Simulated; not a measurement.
# CH₂AlFOS: a spread of methods and bases

How do the results and run time of CH₂AlFOS respond when the settings are drawn wide?

The runs use an electronic-structure code, Gaussian basis; the settings change from run to run.

**1. The molecule**

The geometry comes from an earlier relaxation with PBE0-D4 in a triple-zeta def2 set; it is a stationary point, not always the lowest conformer.

SMILES `F[C]1(S)[O][AlH]1`, 7 atoms, charge 0, spin multiplicity 1.

Atoms are counted from 1 here; the program's logs count them from 0.

Bond lengths: F1–C2 1.366 Å, C2–S3 1.801 Å, C2–O4 1.415 Å, C2–Al5 1.896 Å, S3–H6 1.342 Å, O4–Al5 1.730 Å, Al5–H7 1.566 Å. Angles: F1–C2–S3 110.3°, F1–C2–O4 111.1°, F1–C2–Al5 122.9°, S3–C2–O4 110.2°, S3–C2–Al5 125.8°, O4–C2–Al5 60.9°, C2–S3–H6 95.2°, C2–O4–Al5 73.4°, C2–Al5–O4 45.6°, C2–Al5–H7 176.9°, O4–Al5–H7 137.5°.

**2. B2PLYP/x2c-TZVPPall**

This run has a point charge of 0.50 e beside it, the search for lower states set to light.

Contents of in.yaml:

```yaml
crystal:
  periodic: [false, false, false]
  atoms:
    - {symbol: F, position_ang: [0.072190, -1.728796, 0.470477]}
    - {symbol: C, position_ang: [-0.118227, -0.396763, 0.235256]}
    - {symbol: S, position_ang: [-0.546241, 0.453219, 1.764536]}
    - {symbol: O, position_ang: [-1.125610, -0.190715, -0.736618]}
    - {symbol: Al, position_ang: [0.341468, 0.434466, -1.406001]}
    - {symbol: H, position_ang: [0.636377, 0.233589, 2.360338]}
    - {symbol: H, position_ang: [0.801244, 1.126999, -2.733689]}
basis:
  gaussian: {orbitals: x2c-TZVPPall, point_charges: [{charge: 0.50, position_ang: [3.628, -0.893, 0.224]}]}
hamiltonian: {xc: {name: B2PLYP}}
scf: {lower_state_search: light}
output: {forces: true}
```

Run with:

```bash
$ dft run in.yaml --threads 2 --pin off --events-out ev --progress --plain --max-ram 4352MiB
```

Standard output (excerpt; [...] marks lines left out):

```text
Functional definition: B2PLYP
  name "B2PLYP"
  cite "Grimme, J. Chem. Phys. 124, 034108 (2006) doi:10.1063/1.2148954"
  cite "Becke, Phys. Rev. A 38, 3098 (1988) doi:10.1103/PhysRevA.38.3098"
  cite "Lee, Yang & Parr, Phys. Rev. B 37, 785 (1988) doi:10.1103/PhysRevB.37.785"
[...]
1269 factors; integrals over basis functions are off by at most 8.5e-4 eV
[...]
mean field -23295.32223092 eV, -856.0873018499 hartree, gradient 6.9e-6 eV, S^2 0.000000; 0 other end points of the search recorded, 0 dependent functions left out
13 core orbitals not correlated: weight in the atoms' cores, before any rotation towards them, 1.000 or more for the frozen orbitals, at most 0.000 for the correlated occupied ones
reference -23295.32239356 eV, -856.0873078266 hartree; 14, 14 occupied and 178, 178 virtual orbitals, 1269 factors
second order -29.76868083 eV of doubles, -0.00000000 eV of singles
[...]
Total energy: -23303.35993738 eV, -856.3826821141 hartree
Relativity: scalar
Atom 0 at     0.072190    -1.728796     0.470477 Å, force     0.171268    -0.476537     0.061700 eV/Å
Atom 1 at    -0.118227    -0.396763     0.235256 Å, force    -0.024132     0.121316     0.285047 eV/Å
Atom 2 at    -0.546241     0.453219     1.764536 Å, force     0.073129     0.089177     0.138837 eV/Å
Atom 3 at    -1.125610    -0.190715    -0.736618 Å, force     0.023363     0.041048    -0.011961 eV/Å
Atom 4 at     0.341468     0.434466    -1.406001 Å, force    -0.079346     0.341276    -0.666478 eV/Å
Atom 5 at     0.636377     0.233589     2.360338 Å, force    -0.115452     0.008888    -0.008712 eV/Å
Atom 6 at     0.801244     1.126999    -2.733689 Å, force     0.015494    -0.081797     0.154777 eV/Å
Dipole moment:     0.366361     0.462540    -0.410415 e Å
```

Wall time 19 s (2 threads of Arm Neoverse V1, shared host); peak memory 0.65 GiB.

Largest force 0.753 eV/Å, dipole 3.45 D.

**3. SVWN5/cc-pVDZ**

Set apart from the defaults: atoms shaken by 0.03 Å, a grid of angular degree 11, high accuracy, the search for lower states set to full.

Contents of in.yaml:

```yaml
crystal:
  periodic: [false, false, false]
  atoms:
    - {symbol: F, position_ang: [0.055433, -1.695204, 0.470819]}
    - {symbol: C, position_ang: [-0.166576, -0.346930, 0.259976]}
    - {symbol: S, position_ang: [-0.517306, 0.479810, 1.743799]}
    - {symbol: O, position_ang: [-1.117151, -0.200260, -0.740353]}
    - {symbol: Al, position_ang: [0.426500, 0.379020, -1.384663]}
    - {symbol: H, position_ang: [0.684380, 0.206821, 2.386327]}
    - {symbol: H, position_ang: [0.803298, 1.197476, -2.693697]}
basis:
  gaussian: {orbitals: cc-pVDZ, final_grid: {core_spheres: 5, valence_spheres: 4, degree: 11}}
hamiltonian: {xc: {name: SVWN5}}
accuracy: high
scf: {lower_state_search: full}
```

Same command.

Standard output:

```text
Functional definition: SVWN5
  name "SVWN5"
  cite "Dirac, Proc. Camb. Phil. Soc. 26, 376 (1930) doi:10.1017/S0305004100016108"
  cite "Slater, Phys. Rev. 81, 385 (1951) doi:10.1103/PhysRev.81.385"
  cite "Vosko, Wilk & Nusair, Can. J. Phys. 58, 1200 (1980) doi:10.1139/p80-159"
  exchange = slater_x
  correlation = vwn5_c
2004 factors; integrals over basis functions are off by at most 3.4e-9 eV
mean field evaluation 1: about -23150.2678 eV, gradient 5.8e1 eV
mean field evaluation 2: about -23150.2246 eV, gradient 5.8e1 eV
mean field evaluation 4: about -23156.8617 eV, gradient 1.9e1 eV
mean field evaluation 8: about -23157.8335 eV, gradient 1.1e0 eV
mean field evaluation 16: about -23157.8342 eV, gradient 4.0e-4 eV
mean field evaluation 32: about -23113.0362 eV, gradient 6.5e1 eV
mean field -23157.83417447 eV, -851.0347089680 hartree, gradient 9.1e-8 eV, S^2 0.000000; 0 other end points of the search recorded, 0 dependent functions left out
reference -23157.83417762 eV, -851.0347090837 hartree; 27, 27 occupied and 61, 61 virtual orbitals, 2004 factors
Total energy: -23157.83417762 eV, -851.0347090837 hartree
```

Wall time 1.8 s (2 threads of Arm Neoverse V1, shared host).

**4. SPW92/6-31G***

This run has multiplicity 3.

Contents of in.yaml:

```yaml
crystal:
  periodic: [false, false, false]
  atoms:
    - {symbol: F, position_ang: [0.072190, -1.728796, 0.470477]}
    - {symbol: C, position_ang: [-0.118227, -0.396763, 0.235256]}
    - {symbol: S, position_ang: [-0.546241, 0.453219, 1.764536]}
    - {symbol: O, position_ang: [-1.125610, -0.190715, -0.736618]}
    - {symbol: Al, position_ang: [0.341468, 0.434466, -1.406001]}
    - {symbol: H, position_ang: [0.636377, 0.233589, 2.360338]}
    - {symbol: H, position_ang: [0.801244, 1.126999, -2.733689]}
basis:
  gaussian: {orbitals: "6-31G*"}
magnetization: {spin_polarized: true, initial_magnetization: 2}
hamiltonian: {xc: {name: SPW92}}
```

Launched as before.

Standard output:

```text
Functional definition: SPW92
  name "SPW92"
  cite "Dirac, Proc. Camb. Phil. Soc. 26, 376 (1930) doi:10.1017/S0305004100016108"
  cite "Slater, Phys. Rev. 81, 385 (1951) doi:10.1103/PhysRev.81.385"
  cite "Perdew & Wang, Phys. Rev. B 45, 13244 (1992) doi:10.1103/PhysRevB.45.13244"
  exchange = slater_x
  correlation = pw_c
928 factors; their error is unknown
mean field evaluation 1: about -23145.6374 eV, gradient 4.1e1 eV
mean field evaluation 2: about -23031.6154 eV, gradient 1.4e2 eV
mean field evaluation 4: about -23149.4671 eV, gradient 3.1e1 eV
mean field evaluation 8: about -23153.4128 eV, gradient 1.9e0 eV
mean field evaluation 16: about -23153.4099 eV, gradient 4.6e-3 eV
mean field evaluation 32: about -23151.2529 eV, gradient 7.0e0 eV
mean field evaluation 64: about -23153.2874 eV, gradient 5.9e-1 eV
mean field -23153.40985059 eV, -850.8721180643 hartree, gradient 7.6e-6 eV, S^2 2.001843; 6 other end points of the search recorded, 0 dependent functions left out
reference -23153.40989119 eV, -850.8721195563 hartree; 28, 26 occupied and 59, 61 virtual orbitals, 928 factors
Total energy: -23153.40989119 eV, -850.8721195563 hartree
```

It took 3.3 s on 2 threads of Arm Neoverse V1, shared host.

⟨S²⟩ 2.002.

**5. wB97/STO-3G**

Set apart from the defaults: atoms shaken by 0.08 Å.

Contents of in.yaml:

```yaml
crystal:
  periodic: [false, false, false]
  atoms:
    - {symbol: F, position_ang: [0.199159, -1.752690, 0.351539]}
    - {symbol: C, position_ang: [-0.157788, -0.445487, 0.183317]}
    - {symbol: S, position_ang: [-0.593745, 0.544944, 1.718534]}
    - {symbol: O, position_ang: [-1.170335, -0.177675, -0.562500]}
    - {symbol: Al, position_ang: [0.293811, 0.449543, -1.352243]}
    - {symbol: H, position_ang: [0.512946, 0.297056, 2.324485]}
    - {symbol: H, position_ang: [0.740352, 1.180124, -2.660381]}
basis:
  gaussian: {orbitals: STO-3G}
hamiltonian: {xc: {name: wB97}}
output: {forces: true}
```

Launched as before.

Standard output (excerpt; [...] marks lines left out):

```text
Functional definition: wB97
  name "wB97"
  cite "Chai & Head-Gordon, J. Chem. Phys. 128, 084106 (2008) doi:10.1063/1.2834918"
  cite "Becke, J. Chem. Phys. 107, 8554 (1997) doi:10.1063/1.475007"
[...]
  # The coefficients of nought are those of the uniform gas.
[...]
      + integral(e_c_pw_opposite_spin*poly(b97_u_opposite, 1, cos1, cos2, cos3, cos4))
438 factors; integrals over basis functions are off by at most 9.2e-5 eV
183 factors; integrals over basis functions are off by at most 1.4e-6 eV
[...]
mean field -22981.71684110 eV, -844.5625163432 hartree, gradient 6.1e-5 eV, S^2 0.000000; 0 other end points of the search recorded, 0 dependent functions left out
[...]
reference -22981.71683605 eV, -844.5625161576 hartree; 27, 27 occupied and 8, 8 virtual orbitals, 438 factors
Total energy: -22981.71683605 eV, -844.5625161576 hartree
Atom 0 at     0.199159    -1.752690     0.351539 Å, force    -0.013190    -1.955931     1.081614 eV/Å
Atom 1 at    -0.157788    -0.445487     0.183317 Å, force     7.082836     1.390095     5.743283 eV/Å
Atom 2 at    -0.593745     0.544944     1.718534 Å, force    -0.918501    -0.422081    -0.214800 eV/Å
Atom 3 at    -1.170335    -0.177675    -0.562500 Å, force    -6.531591     1.815793    -8.834075 eV/Å
Atom 4 at     0.293811     0.449543    -1.352243 Å, force    -0.985803     0.208325    -0.543512 eV/Å
Atom 5 at     0.512946     0.297056     2.324485 Å, force     2.055966    -0.311165     1.444462 eV/Å
Atom 6 at     0.740352     1.180124    -2.660381 Å, force    -0.689717    -0.725036     1.323029 eV/Å
Dipole moment:     0.541743     0.225698    -0.548591 e Å
```

It took 2 s on 2 threads of Arm Neoverse V1, shared host.

Largest force 11.136 eV/Å, dipole 3.86 D.

**6. PBE/x2c-TZVPPall**

Set apart from the defaults: density fitting with def2-universal-jkfit, D3(BJ) with three-body dispersion.

Contents of in.yaml:

```yaml
crystal:
  periodic: [false, false, false]
  atoms:
    - {symbol: F, position_ang: [0.072190, -1.728796, 0.470477]}
    - {symbol: C, position_ang: [-0.118227, -0.396763, 0.235256]}
    - {symbol: S, position_ang: [-0.546241, 0.453219, 1.764536]}
    - {symbol: O, position_ang: [-1.125610, -0.190715, -0.736618]}
    - {symbol: Al, position_ang: [0.341468, 0.434466, -1.406001]}
    - {symbol: H, position_ang: [0.636377, 0.233589, 2.360338]}
    - {symbol: H, position_ang: [0.801244, 1.126999, -2.733689]}
basis:
  gaussian: {orbitals: x2c-TZVPPall, fitting: {mean_field: def2-universal-jkfit}}
hamiltonian: {xc: {name: PBE}, dispersion: d3bjatm}
```

Launched as before.

Standard output:

```text
Functional definition: PBE
  name "PBE"
  cite "Perdew, Burke & Ernzerhof, Phys. Rev. Lett. 77, 3865 (1996) doi:10.1103/PhysRevLett.77.3865"
  parent pbe
  parameter kappa = 0.804
  parameter beta = 0.06672455060314922
  exchange = pbe_x(kappa = kappa, mu = beta*pi^2/3)
  correlation = pbe_c(beta = beta)
521 factors; integrals over basis functions are off by at most 1.7e0 eV
mean field evaluation 1: about -23290.3113 eV, gradient 6.8e1 eV
mean field evaluation 2: about -23144.1283 eV, gradient 2.2e2 eV
mean field evaluation 4: about -23298.3165 eV, gradient 2.8e1 eV
mean field evaluation 8: about -23299.7453 eV, gradient 4.9e-1 eV
mean field evaluation 16: about -23299.7462 eV, gradient 1.9e-4 eV
mean field -23299.74615133 eV, -856.2498779262 hartree, gradient 6.4e-5 eV, S^2 0.000000; 0 other end points of the search recorded, 0 dependent functions left out
reference -23299.74619263 eV, -856.2498794441 hartree; 27, 27 occupied and 178, 178 virtual orbitals, 521 factors
Total energy: -23299.89034313 eV, -856.2551768771 hartree
Relativity: scalar
```

It took 2.4 s on 2 threads of Arm Neoverse V1, shared host.

**7. rPW86-PBE/6-31G***

Edit in.yaml of step 6 so:

```diff
@@ -11,3 +11,3 @@
 basis:
-  gaussian: {orbitals: x2c-TZVPPall, fitting: {mean_field: def2-universal-jkfit}}
-hamiltonian: {xc: {name: PBE}, dispersion: d3bjatm}
+  gaussian: {orbitals: "6-31G*"}
+hamiltonian: {xc: {name: rPW86-PBE}}
```

Same command.

Standard output:

```text
Functional definition: rPW86-PBE
  name "rPW86-PBE"
  cite "Murray, Lee & Langreth, J. Chem. Theory Comput. 5, 2754 (2009) doi:10.1021/ct900365q"
  cite "Perdew, Burke & Ernzerhof, Phys. Rev. Lett. 77, 3865 (1996) doi:10.1103/PhysRevLett.77.3865"
  parent pbe
  exchange = rpw86_x
  correlation = pbe_c
928 factors; their error is unknown
mean field evaluation 1: about -23282.7962 eV, gradient 6.2e1 eV
mean field evaluation 2: about -23153.6263 eV, gradient 2.0e2 eV
mean field evaluation 4: about -23290.0752 eV, gradient 2.1e1 eV
mean field evaluation 8: about -23290.8472 eV, gradient 3.1e-1 eV
mean field evaluation 16: about -23290.7953 eV, gradient 1.5e-4 eV
mean field -23290.79527962 eV, -855.9209394581 hartree, gradient 2.9e-5 eV, S^2 0.000000; 0 other end points of the search recorded, 0 dependent functions left out
reference -23290.79539101 eV, -855.9209435513 hartree; 27, 27 occupied and 60, 60 virtual orbitals, 928 factors
Total energy: -23290.79539101 eV, -855.9209435513 hartree
```

Wall time 2.9 s (2 threads of Arm Neoverse V1, shared host).

**8. PBE0/def2-mTZVPP**

This run has charge +1, multiplicity 2.

Edit in.yaml of step 7 so:

```diff
@@ -11,3 +11,5 @@
 basis:
-  gaussian: {orbitals: "6-31G*"}
-hamiltonian: {xc: {name: rPW86-PBE}}
+  gaussian: {orbitals: def2-mTZVPP}
+total_charge: 1
+magnetization: {spin_polarized: true, initial_magnetization: 1}
+hamiltonian: {xc: {name: PBE0}}
```

Launched as before.

Standard output:

```text
Functional definition: PBE0
  name "PBE0"
  cite "Adamo & Barone, J. Chem. Phys. 110, 6158 (1999) doi:10.1063/1.478522"
  cite "Perdew, Burke & Ernzerhof, Phys. Rev. Lett. 77, 3865 (1996) doi:10.1103/PhysRevLett.77.3865"
  parent pbe
  parameter a = 0.25
  parameter kappa = 0.804
  parameter beta = 0.06672455060314922
  exchange = (1 - a)*pbe_x(kappa = kappa, mu = beta*pi^2/3) + a*exact_x
  correlation = pbe_c(beta = beta)
1119 factors; their error is unknown
mean field evaluation 1: about -23229.0549 eV, gradient 6.5e1 eV
mean field evaluation 2: about -23071.5258 eV, gradient 1.7e2 eV
mean field evaluation 4: about -23242.8670 eV, gradient 2.9e1 eV
mean field evaluation 8: about -23245.8206 eV, gradient 4.6e-1 eV
mean field evaluation 16: about -23245.9477 eV, gradient 2.0e-3 eV
mean field -23245.94769106 eV, -854.2728209772 hartree, gradient 6.9e-5 eV, S^2 0.757065; 0 other end points of the search recorded, 0 dependent functions left out
reference -23245.94772112 eV, -854.2728220818 hartree; 27, 26 occupied and 99, 100 virtual orbitals, 1119 factors
Total energy: -23245.94772112 eV, -854.2728220818 hartree
```

Wall time 4.4 s (2 threads of Arm Neoverse V1, shared host).

⟨S²⟩ 0.757.

**9. PBEsol/def2-TZVPD**

Set apart from the defaults: charge +1, multiplicity 2, atoms shaken by 0.03 Å, a point charge of 2.00 e beside it, D3(BJ) with three-body dispersion, high accuracy.

Contents of in.yaml:

```yaml
crystal:
  periodic: [false, false, false]
  atoms:
    - {symbol: F, position_ang: [0.022590, -1.739284, 0.501841]}
    - {symbol: C, position_ang: [-0.171673, -0.359956, 0.234977]}
    - {symbol: S, position_ang: [-0.553823, 0.449596, 1.698893]}
    - {symbol: O, position_ang: [-1.139480, -0.175899, -0.749781]}
    - {symbol: Al, position_ang: [0.356988, 0.401099, -1.419859]}
    - {symbol: H, position_ang: [0.621343, 0.234590, 2.372442]}
    - {symbol: H, position_ang: [0.769641, 1.156914, -2.707600]}
basis:
  gaussian: {orbitals: def2-TZVPD, point_charges: [{charge: 2.00, position_ang: [5.175, -0.964, -0.458]}]}
total_charge: 1
magnetization: {spin_polarized: true, initial_magnetization: 1}
hamiltonian: {xc: {name: PBEsol}, dispersion: d3bjatm}
accuracy: high
```

Launched as before.

Standard output:

```text
Functional definition: PBEsol
  name "PBEsol"
  cite "Perdew et al., Phys. Rev. Lett. 100, 136406 (2008) doi:10.1103/PhysRevLett.100.136406"
  cite "Perdew, Burke & Ernzerhof, Phys. Rev. Lett. 77, 3865 (1996) doi:10.1103/PhysRevLett.77.3865"
  parent pbesol
  exchange = pbesol_x
  correlation = pbesol_c
3644 factors; integrals over basis functions are off by at most 3.7e-9 eV
mean field evaluation 1: about -23167.2990 eV, gradient 7.6e1 eV
mean field evaluation 2: about -22704.9008 eV, gradient 2.5e2 eV
mean field evaluation 4: about -23179.4223 eV, gradient 5.5e1 eV
mean field evaluation 8: about -23190.7871 eV, gradient 1.3e0 eV
mean field evaluation 16: about -23190.7958 eV, gradient 8.9e-4 eV
mean field evaluation 32: about -23190.2025 eV, gradient 4.3e0 eV
mean field -23190.79580420 eV, -852.2460265184 hartree, gradient 7.4e-8 eV, S^2 0.752607; 1 other end points of the search recorded, 0 dependent functions left out
reference -23190.79581110 eV, -852.2460267721 hartree; 27, 26 occupied and 197, 198 virtual orbitals, 3644 factors
Total energy: -23190.85602083 eV, -852.2482394386 hartree
```

Wall time 27 s (2 threads of Arm Neoverse V1, shared host); peak memory 1.3 GiB.

⟨S²⟩ 0.753.

**10. PBEsol/aug-pcseg-2**

Options: charge -1, multiplicity 2, a grid of angular degree 47, D3(BJ) dispersion.

Contents of in.yaml:

```yaml
crystal:
  periodic: [false, false, false]
  atoms:
    - {symbol: F, position_ang: [0.072190, -1.728796, 0.470477]}
    - {symbol: C, position_ang: [-0.118227, -0.396763, 0.235256]}
    - {symbol: S, position_ang: [-0.546241, 0.453219, 1.764536]}
    - {symbol: O, position_ang: [-1.125610, -0.190715, -0.736618]}
    - {symbol: Al, position_ang: [0.341468, 0.434466, -1.406001]}
    - {symbol: H, position_ang: [0.636377, 0.233589, 2.360338]}
    - {symbol: H, position_ang: [0.801244, 1.126999, -2.733689]}
basis:
  gaussian: {orbitals: aug-pcseg-2, final_grid: {core_spheres: 20, valence_spheres: 16, degree: 47}}
total_charge: -1
magnetization: {spin_polarized: true, initial_magnetization: 1}
hamiltonian: {xc: {name: PBEsol}, dispersion: d3bj}
```

Launched as before.

Standard output:

```text
Functional definition: PBEsol
  name "PBEsol"
  cite "Perdew et al., Phys. Rev. Lett. 100, 136406 (2008) doi:10.1103/PhysRevLett.100.136406"
  cite "Perdew, Burke & Ernzerhof, Phys. Rev. Lett. 77, 3865 (1996) doi:10.1103/PhysRevLett.77.3865"
  parent pbesol
  exchange = pbesol_x
  correlation = pbesol_c
1354 factors; their error is unknown
mean field evaluation 1: about -23200.3346 eV, gradient 3.3e1 eV
mean field evaluation 2: about -23166.1622 eV, gradient 9.3e1 eV
mean field evaluation 4: about -23204.9942 eV, gradient 8.1e0 eV
mean field evaluation 8: about -23205.2458 eV, gradient 2.9e-1 eV
mean field evaluation 16: about -23205.2004 eV, gradient 6.3e-3 eV
mean field evaluation 32: about -23205.2004 eV, gradient 2.4e-5 eV
mean field evaluation 64: about -23204.1455 eV, gradient 1.9e0 eV
mean field -23205.20035760 eV, -852.7753840920 hartree, gradient 6.0e-6 eV, S^2 0.755390; 10 other end points of the search recorded, 0 dependent functions left out
reference -23205.20042781 eV, -852.7753866723 hartree; 28, 27 occupied and 256, 257 virtual orbitals, 1354 factors
Total energy: -23205.26056471 eV, -852.7775966625 hartree
```

Wall time 70 s (2 threads of Arm Neoverse V1, shared host); peak memory 1.3 GiB.

⟨S²⟩ 0.755.

**11. All runs side by side**

```
              level  charge  multiplicity               geometry  functions  energy (eV)   time
B2PLYP/x2c-TZVPPall       0             1  relaxed, point charge        205   -23303.360   19 s
      SVWN5/cc-pVDZ       0             1                 shaken         88   -23157.834  1.8 s
       SPW92/6-31G*       0             3                relaxed         87   -23153.410  3.3 s
        wB97/STO-3G       0             1                 shaken         35   -22981.717    2 s
   PBE/x2c-TZVPPall       0             1                relaxed        205   -23299.890  2.4 s
   rPW86-PBE/6-31G*       0             1                relaxed         87   -23290.795  2.9 s
   PBE0/def2-mTZVPP       1             2                relaxed        126   -23245.948  4.4 s
  PBEsol/def2-TZVPD       1             2   shaken, point charge        224   -23190.856   27 s
 PBEsol/aug-pcseg-2      -1             2                relaxed        284   -23205.261   70 s
```

**12. Outcome**

| quantity | value |
| --- | --- |
| runs | 9 |
| quickest | SVWN5/cc-pVDZ, 1.8 s |
| slowest | PBEsol/aug-pcseg-2, 70 s |
| spread of total energies, same state and geometry | 9.1 eV |

In words: PBEsol/aug-pcseg-2 took 39 times as long as SVWN5/cc-pVDZ. The jobs differ in tasks and options as well as level. Some of these runs are scalar-relativistic and others not, which shifts the totals of all-electron atoms past neon by eV; core potentials, where a basis has them, take the core out of the total altogether.
